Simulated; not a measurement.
# HfZrCN (R3m): further runs

The runs below take HfZrCN through single point, equation of state, with r2SCAN.

Everything below comes from runs of the program. Logs are shortened: lines on timing, memory, paths and dates and some standing lists are left out, and cuts for length are marked.

### 1 Starting point

The structure is trigonal, space group R3m (No. 160). The conventional cell has a = 3.275 Å, b = 3.275 Å, c = 16.085 Å, α = 90.00°, β = 90.00°, γ = 120.00°. Around Hf (site symmetry 3m) lie 3 C at 2.29 Å and 3 N at 2.30 Å. Around Zr (site symmetry 3m) lie 3 C at 2.32 Å and 3 N at 2.35 Å. N (site symmetry 3m) has 3 Hf at 2.30 Å and 3 Zr at 2.35 Å as nearest neighbours. C (site symmetry 3m) is surrounded by 3 Hf at 2.29 Å and 3 Zr at 2.32 Å.

The cell comes from a database or a generator and needn't be the stable form of this composition.

### 2 Single point, r2SCAN, 11.71 Å³/atom (volume scaled by 0.94)

File input.yaml:

```yaml
crystal:
  lattice:
    - [1.6041772276, 0.9261721542, 5.2521736067]
    - [-1.6041772276, 0.9261721542, 5.2521736067]
    - [0.0, -1.8523443084, 5.2521736067]
  atoms:
    - { symbol: Hf, position: [0.000957, 0.000957, 0.000957] }
    - { symbol: Zr, position: [0.498701, 0.498701, 0.498701] }
    - { symbol: "N", position: [0.2524, 0.2524, 0.2524] }
    - { symbol: C, position: [0.747941, 0.747941, 0.747941] }
hamiltonian:
  xc: r2scan
  pseudopotentials: { kind: paw }
kpoints:
  mp_grid: { grid: [9, 9, 9] }
scf:
  occupations: { method: fermi_dirac, width: 0.05 }
output:
  forces: true
  stress: true
  eigenvalues: true
```

Potentials or basis: built-in PAW.

Run with:

```sh
$ dft run input.yaml --threads 2 --pin off --max-ram 5632MiB --backend cpu --events-out ev --progress --plain --runs-dir out
```

Log:

```text
Warning: RAYON_NUM_THREADS=2 ignored (pool sized by the plan → 2); use --threads N
basis.fft_grid_basis auto: the FFT boxes are laid along the combinations [[1, 0, -1], [0, 1, -1], [0, 0, 1]] of the cell's own vectors, 3.208, 3.208 and 5.569 Å long. The dense box has 24×24×45 points. Along the cell's own vectors, as sized, it would have 45×45×45, 3.52 times as many. Of the 6 symmetry operations that the crystal satisfies within crystal.symmetry.tolerance (time reversal apart; of a slab, those that keep its plane) the dense box along the cell's own vectors carries 6, and the one as laid loses 4 of those. basis.fft_grid_basis: typed keeps the cell's own vectors: state it where this run's energies or levels are differenced outside the engine with another run's, or held beside a run that keeps those vectors.
Engine: dft, x86_64-unknown-linux-gnu
Pseudopotentials: kind: paw
Pseudopotential: Hf, paw, valence charge 26, recommended cutoff 500 eV (meta_gga), Hf.paw
Pseudopotential: Zr, paw, valence charge 12, recommended cutoff 500 eV (meta_gga), Zr.paw
Pseudopotential: N, paw, valence charge 5, recommended cutoff 500 eV (meta_gga), N.paw
Pseudopotential: C, paw, valence charge 4, recommended cutoff 500 eV (meta_gga), C.paw
Functional definition: r2SCAN
  parameter k0 = 0.174
  parameter k1 = 0.065
  parameter a1 = 4.9479
  exchange = r2scan_x(k0 = k0, k1 = k1, a1 = a1)
  correlation = r2scan_c
Crystal: 4 atoms, lattice volume = 46.820 Å³
Basis set: ecut = 500 eV, 1189 PW (Γ), FFT grids on a1−a3, a2−a3, a3, exchange–correlation on 96×96×180 points (64 copies of the dense FFT grid, shifted against one another)
Bands: 29, of which v1, the nominal top of the filled ones, is band 24 counted from 1 (23 counted from 0)
Symmetry: 6 space group operations
Space group: R3m (ITA 160), of the structure as read, at distance tolerance 3.6e-5 Å
k-points: 85 of 729 (time reversal used)
Non-local potential: Hf, projectors of the file, l = 0: 3, l = 1: 2, l = 2: 2, l = 3: 3
Non-local potential: Zr, projectors of the file, l = 0: 3, l = 1: 2, l = 2: 2, l = 3: 2
Non-local potential: N, projectors of the file, l = 0: 2, l = 1: 2, l = 2: 1
Non-local potential: C, projectors of the file, l = 0: 2, l = 1: 2, l = 2: 1
PAW form: soft (Blöchl's): semilocal exchange-correlation on the pseudo side does not see the compensation charge
PAW frozen core: Hf, regenerated for the run's functional (the file was generated under x = pbe(κ = 0.804, μ = 0.2195149727645171), c = pbe(β = 0.06672455060314922))
PAW frozen core: Zr, regenerated for the run's functional (the file was generated under x = pbe(κ = 0.804, μ = 0.2195149727645171), c = pbe(β = 0.06672455060314922))
PAW frozen core: N, regenerated for the run's functional (the file was generated under x = pbe(κ = 0.804, μ = 0.2195149727645171), c = pbe(β = 0.06672455060314922))
PAW frozen core: C, regenerated for the run's functional (the file was generated under x = pbe(κ = 0.804, μ = 0.2195149727645171), c = pbe(β = 0.06672455060314922))
PAW one-centre angular grid: Hf, 974 points (default); XC on 160 Gauss nodes
PAW one-centre angular grid: Zr, 590 points (default); XC on 160 Gauss nodes
PAW one-centre angular grid: N, 302 points (default); XC on 160 Gauss nodes
PAW one-centre angular grid: C, 302 points (default); XC on 239 of its mesh's 2573 points in the sphere
Initial density: superposition of atomic densities (neutral atoms: chi_scale 0, normalization atom), corrected by the library's trained network
Initial wavefunctions: pseudopotential atomic-orbital guess
Functional: x = r2scan, c = r2scan; τ floored in thin density (d = 2e-4 eV/Å³)
SCF iter   1: F=—  HF=-20570.529948 eV  |F-HF|=—  |Δ(HF+E_count)|=         —  Δρ=1.13e-2  dr2=7.94e-2  dr2_τ=2.97e-1  ethr=1.77e-3  ⟨swp⟩=5.6  Hψ=8791  notcnv=0
preconditioner: auto → Kerker (q_TF=auto, 2.730 Å⁻¹)  [metal: Δε(μ)=0.069 eV  Ē_g=18.490 eV  σ=0.050 eV  W_gap=0.30  n_scr=16 (ndim 8)  ℏωp=35.6 eV  f_vac=0.000  D(μ)=1.10/eV (n_scr^D=2)]
SCF iter   2: F=—  HF=-20570.640997 eV  |F-HF|=—  |Δ(HF+E_count)|=   1.11e-1  Δρ=7.29e-3  dr2=3.22e-2  dr2_τ=1.41e-3  ethr=1.69e-4  ⟨swp⟩=2.0  Hψ=5519  notcnv=0  defer=67
SCF iter   3: F=—  HF=-20570.637462 eV  |F-HF|=—  |Δ(HF+E_count)|=   3.54e-3  Δρ=4.23e-3  dr2=8.72e-3  dr2_τ=6.57e-4  ethr=6.86e-5  ⟨swp⟩=2.0  Hψ=3984  notcnv=0  defer=67
SCF iter   4: F=—  HF=-20570.637654 eV  |F-HF|=—  |Δ(HF+E_count)|=   1.92e-4  Δρ=1.41e-3  dr2=1.04e-3  dr2_τ=4.02e-5  ethr=1.86e-5  ⟨swp⟩=2.3  Hψ=3535  notcnv=0  defer=67
SCF iter   5: F=—  HF=-20570.637788 eV  |F-HF|=—  |Δ(HF+E_count)|=   1.34e-4  Δρ=5.22e-4  dr2=2.64e-4  dr2_τ=1.19e-5  ethr=2.20e-6  ⟨swp⟩=2.0  Hψ=3029  notcnv=0  defer=67
SCF iter   6: F=—  HF=-20570.637795 eV  |F-HF|=—  |Δ(HF+E_count)|=   7.10e-6  Δρ=3.96e-4  dr2=9.36e-5  dr2_τ=7.77e-6  ethr=5.61e-7  ⟨swp⟩=2.0  Hψ=3721  notcnv=0  defer=67
SCF iter   7: F=—  HF=-20570.637765 eV  |F-HF|=—  |Δ(HF+E_count)|=   2.96e-5  Δρ=1.41e-4  dr2=1.16e-5  dr2_τ=4.61e-7  ethr=1.99e-7  ⟨swp⟩=2.0  Hψ=3641  notcnv=0  defer=67
SCF iter   8: F=—  HF=-20570.637765 eV  |F-HF|=—  |Δ(HF+E_count)|=   2.38e-7  Δρ=6.99e-5  dr2=3.02e-6  dr2_τ=1.50e-7  ethr=2.47e-8  ⟨swp⟩=2.1  Hψ=3068  notcnv=0  defer=67
SCF iter   9: F=—  HF=-20570.637765 eV  |F-HF|=—  |Δ(HF+E_count)|=   1.52e-7  Δρ=1.43e-5  dr2=1.28e-7  dr2_τ=3.59e-9  ethr=6.43e-9  ⟨swp⟩=2.0  Hψ=3717  notcnv=0  defer=67
SCF iter  10: F=-20570.637765 eV  HF=-20570.637765 eV  |F-HF|=1.25e-9  |Δ(HF+E_count)|=   1.60e-8  Δρ=2.56e-6  dr2=3.10e-9  dr2_τ=4.17e-11  ethr=2.13e-10  ⟨swp⟩=7.0  Hψ=9750  notcnv=0
SCF 1 converged in 10 iterations: F = -20570.637765 eV  dr2 = 3.10e-9
SCF converged after 10 iterations
Free energy (F): -20570.637765 eV
Harris-Foulkes:  -20570.637765 eV  (|F-HF|=1.25e-9)
Internal energy: -20570.628536 eV  (E = F + TS)
E sigma→0 (E₀):  -20570.633151 eV
Entropy (-TS):   -0.009229 eV (-2.307 meV/atom)
Fermi energy:    20.335537 eV
--- Per-component energies (eV) ---
  E_band       = 85.361138
  E_kinetic    = 987.923559
  E_local      = -6240.223796  (includes V_loc(G=0)·N_el)
  E_nonlocal   = -1098.622648
  E_hartree    = 2875.209739
  E_xc         = -552.332570
  E_vxc        = -662.381855  (∫ρ·V_xc dr)
  E_paw        = -10152.959310  (= ΣΔE_a)
  E_vpaw       = 1313.258308  (= ΣTr[D̂ρ^β])
  E_aug_tail   = 0.000032  (compensation charges beyond the density's cutoff)
  E_vtau       = 34.986101  (kinetic-family band-sum trace: ∫τ·v_τ [+ j·A + Jᵃ·Aᵃ] dr)
  E_ewald      = -6389.725983
  E_core_change = 0.102442  (= ΣΔE_core)
  E_smearing   = -0.009229  (= −TS)
  E_closure    = 0.000000  (closes the sum)
  Σ components = -20570.637765   (vs F -20570.637765, Δ=0.00e0)
--- Forces (eV/Å), atoms counted from 1 ---
  atom   1  Hf     0.00000000    -0.00000000    -0.07824437
  atom   2  Zr     0.00000000    -0.00000000     0.15828695
  atom   3  N      0.00000000    -0.00000000    -0.24586651
  atom   4  C      0.00000000     0.00000000     0.16584568
  max |Σ_I F_I| component: 2.18e-5 eV/Å
--- Stress (GPa, compression-positive) ---
       14.536869       0.000000       0.000000
        0.000000      14.536869      -0.000000
        0.000000      -0.000000      14.539494
  P = ⅓ Tr σ = 14.5377 GPa (145.377 kbar)
--- Band table (eV; the first three rows and the last of 85) ---
  k-point 0: bands = ["-43.4488", "-30.4197", "-11.7803", "-11.2759", "-11.2759", "-7.9541", "-7.4347", "-7.4347", "3.5450", "7.9135", "8.1627", "8.1627", "8.1653", "8.2094", "8.2094", "8.2466", "9.1199", "12.6441", "15.0304", "15.0304", "18.9331", "19.1898", "19.1898", "20.6077", "20.6443", "20.6443", "22.7464", "22.7464", "24.7555"]
  k-point 1: bands = ["-43.4441", "-30.4069", "-11.7556", "-11.3621", "-11.2941", "-7.9398", "-7.5539", "-7.4588", "3.6992", "7.9272", "8.1643", "8.1675", "8.1700", "8.2038", "8.2083", "8.2380", "8.9968", "12.9830", "15.1490", "15.2170", "17.7573", "18.3710", "18.6190", "20.4650", "21.3621", "21.3821", "23.1665", "23.7465", "23.9299"]
  k-point 2: bands = ["-43.4321", "-30.3744", "-11.6938", "-11.5731", "-11.3397", "-7.9059", "-7.8404", "-7.5193", "4.0125", "7.9853", "8.1754", "8.1792", "8.1843", "8.1920", "8.2044", "8.2189", "8.8753", "13.7127", "15.1350", "15.4054", "16.3780", "17.3790", "17.9114", "20.1987", "22.5731", "22.6359", "23.0151", "24.1399", "24.4532"]
  k-point 84: bands = ["-43.4440", "-30.4076", "-11.7053", "-11.3651", "-11.2941", "-8.0377", "-7.5490", "-7.4591", "3.9820", "7.8989", "8.1646", "8.1648", "8.1706", "8.2032", "8.2072", "8.2381", "8.4866", "14.7408", "14.9776", "15.6296", "16.3804", "17.2474", "17.4973", "20.6001", "21.9662", "22.0285", "23.2515", "23.3038", "23.8023"]
```

Run time: 8.1 s. Hardware: 2 threads of Intel Xeon Platinum 8488C (Sapphire Rapids), shared host; peak memory 0.58 GiB.

What came out:

* Free energy: -20570.6378 eV
* Pressure: 14.5 GPa
* Largest force: 0.246 eV/Å
* Band gap on the k mesh: none (metal or under the smearing width)

Caveat: the PAW data sets come from PBE, with cores solved anew for the run's functional, which leaves a small shift of forces and pressure.

### 3 Single point, r2SCAN, 11.95 Å³/atom (volume scaled by 0.96)

input.yaml, as its differences from that of step 2:

```diff
@@ -2,5 +2,5 @@
   lattice:
-    - [1.6041772276, 0.9261721542, 5.2521736067]
-    - [-1.6041772276, 0.9261721542, 5.2521736067]
-    - [0.0, -1.8523443084, 5.2521736067]
+    - [1.6154746226, 0.9326947082, 5.2891619634]
+    - [-1.6154746226, 0.9326947082, 5.2891619634]
+    - [0.0, -1.8653894165, 5.2891619634]
   atoms:
```

Potentials or basis: built-in PAW.

Run with:

```sh
$ dft run input.yaml --threads 2 --pin off --max-ram 5632MiB --backend cpu --events-out ev --progress --plain --runs-dir out
```

It took 9.4 s on 2 threads of Intel Xeon Platinum 8488C (Sapphire Rapids), shared host; peak memory 0.57 GiB.

The run converged. Its results:

```yaml
Free_energy: -20570.7081 eV
Pressure: 8.2 GPa
Largest_force: 0.222 eV/Å
Band_gap_on_the_k_mesh: none (metal or under the smearing width)
```

Caveat: the PAW data sets come from PBE, with cores solved anew for the run's functional, which leaves a small shift of forces and pressure.

### 4 Single point, r2SCAN, 12.20 Å³/atom (volume scaled by 0.98)

input.yaml, as its differences from that of step 3:

```diff
@@ -2,5 +2,5 @@
   lattice:
-    - [1.6154746226, 0.9326947082, 5.2891619634]
-    - [-1.6154746226, 0.9326947082, 5.2891619634]
-    - [0.0, -1.8653894165, 5.2891619634]
+    - [1.6266161789, 0.9391272888, 5.3256400952]
+    - [-1.6266161789, 0.9391272888, 5.3256400952]
+    - [0.0, -1.8782545776, 5.3256400952]
   atoms:
```

Run with:

```sh
$ dft run input.yaml --threads 2 --pin off --max-ram 5632MiB --backend cpu --events-out ev --progress --plain --runs-dir out
```

Wall time 9.5 s (2 threads of Intel Xeon Platinum 8488C (Sapphire Rapids), shared host); peak memory 0.59 GiB.

The run converged. Its results:

- Free energy: -20570.7410 eV
- Pressure: 2.5 GPa
- Largest force: 0.198 eV/Å
- Band gap on the k mesh: none (metal or under the smearing width)

Caveat: the PAW data sets come from PBE, with cores solved anew for the run's functional, which leaves a small shift of forces and pressure.

### 5 Single point, r2SCAN, 12.45 Å³/atom

input.yaml, as its differences from that of step 4:

```diff
@@ -2,5 +2,5 @@
   lattice:
-    - [1.6266161789, 0.9391272888, 5.3256400952]
-    - [-1.6266161789, 0.9391272888, 5.3256400952]
-    - [0.0, -1.8782545776, 5.3256400952]
+    - [1.6376071622, 0.9454729359, 5.3616252415]
+    - [-1.6376071622, 0.9454729359, 5.3616252415]
+    - [0.0, -1.8909458719, 5.3616252415]
   atoms:
```

Run with:

```sh
$ dft run input.yaml --threads 2 --pin off --max-ram 5632MiB --backend cpu --events-out ev --progress --plain --runs-dir out
```

Run time: 9.9 s. Hardware: 2 threads of Intel Xeon Platinum 8488C (Sapphire Rapids), shared host; peak memory 0.58 GiB.

Results (log left out):

* Free energy: -20570.7402 eV
* Pressure: -2.7 GPa
* Largest force: 0.176 eV/Å
* Band gap on the k mesh: none (metal or under the smearing width)

Caveat: the PAW data sets come from PBE, with cores solved anew for the run's functional, which leaves a small shift of forces and pressure.

### 6 Single point, r2SCAN, 12.70 Å³/atom (volume scaled by 1.02)

input.yaml, as its differences from that of step 5:

```diff
@@ -2,5 +2,5 @@
   lattice:
-    - [1.6376071622, 0.9454729359, 5.3616252415]
-    - [-1.6376071622, 0.9454729359, 5.3616252415]
-    - [0.0, -1.8909458719, 5.3616252415]
+    - [1.6484525588, 0.9517345286, 5.3971337282]
+    - [-1.6484525588, 0.9517345286, 5.3971337282]
+    - [0.0, -1.9034690572, 5.3971337282]
   atoms:
```

Potentials or basis: built-in PAW.

Run with:

```sh
$ dft run input.yaml --threads 2 --pin off --max-ram 5632MiB --backend cpu --events-out ev --progress --plain --runs-dir out
```

It took 9.2 s on 2 threads of Intel Xeon Platinum 8488C (Sapphire Rapids), shared host; peak memory 0.57 GiB.

Results (log left out):

* Free energy: -20570.7089 eV
* Pressure: -7.3 GPa
* Largest force: 0.154 eV/Å
* Band gap on the k mesh: none (metal or under the smearing width)

Caveat: the PAW data sets come from PBE, with cores solved anew for the run's functional, which leaves a small shift of forces and pressure.

### 7 Single point, r2SCAN, 12.95 Å³/atom (volume scaled by 1.04)

input.yaml, as its differences from that of step 6:

```diff
@@ -2,5 +2,5 @@
   lattice:
-    - [1.6484525588, 0.9517345286, 5.3971337282]
-    - [-1.6484525588, 0.9517345286, 5.3971337282]
-    - [0.0, -1.9034690572, 5.3971337282]
+    - [1.6591570961, 0.9579147961, 5.4321810332]
+    - [-1.6591570961, 0.9579147961, 5.4321810332]
+    - [0.0, -1.9158295922, 5.4321810332]
   atoms:
```

Run with:

```sh
$ dft run input.yaml --threads 2 --pin off --max-ram 5632MiB --backend cpu --events-out ev --progress --plain --runs-dir out
```

Run time: 11 s. Hardware: 2 threads of Intel Xeon Platinum 8488C (Sapphire Rapids), shared host; peak memory 0.56 GiB.

It converged, with:

- Free energy: -20570.6501 eV
- Pressure: -11.5 GPa
- Largest force: 0.199 eV/Å
- Band gap on the k mesh: none (metal or under the smearing width)

Caveat: the PAW data sets come from PBE, with cores solved anew for the run's functional, which leaves a small shift of forces and pressure.

### 8 Single point, r2SCAN, 13.20 Å³/atom (volume scaled by 1.06)

input.yaml, as its differences from that of step 7:

```diff
@@ -2,5 +2,5 @@
   lattice:
-    - [1.6591570961, 0.9579147961, 5.4321810332]
-    - [-1.6591570961, 0.9579147961, 5.4321810332]
-    - [0.0, -1.9158295922, 5.4321810332]
+    - [1.6697252607, 0.9640163287, 5.4667818453]
+    - [-1.6697252607, 0.9640163287, 5.4667818453]
+    - [0.0, -1.9280326575, 5.4667818453]
   atoms:
```

Run with:

```sh
$ dft run input.yaml --threads 2 --pin off --max-ram 5632MiB --backend cpu --events-out ev --progress --plain --runs-dir out
```

It took 11 s on 2 threads of Intel Xeon Platinum 8488C (Sapphire Rapids), shared host; peak memory 0.59 GiB.

The run converged. Its results:

```yaml
Free_energy: -20570.5666 eV
Pressure: -15.3 GPa
Largest_force: 0.245 eV/Å
Band_gap_on_the_k_mesh: none (metal or under the smearing width)
```

Caveat: the PAW data sets come from PBE, with cores solved anew for the run's functional, which leaves a small shift of forces and pressure.

### 9 Equation of state, r2SCAN

Potentials or basis: built-in PAW.

No new run: the results of the series are fitted here.

What came out:

* Equilibrium volume: 12.32 Å³/atom
* Bulk modulus at fixed shape and positions: 256 GPa
* Pressure derivative of the bulk modulus: 4.1

Energy against volume, from the lowest point:
```tsv
volume (Å³/atom)	energy (meV/atom)
11.705	25.81
11.954	8.23
12.203	0.00
12.452	0.21
12.701	8.04
12.950	22.73
13.199	43.61
```

Caveat: the cell was scaled at fixed shape and fractional positions, which overstates the stiffness of a crystal with free parameters, most of all of layers and chains; the PAW data sets were made with another functional, which shifts forces and pressure a little.
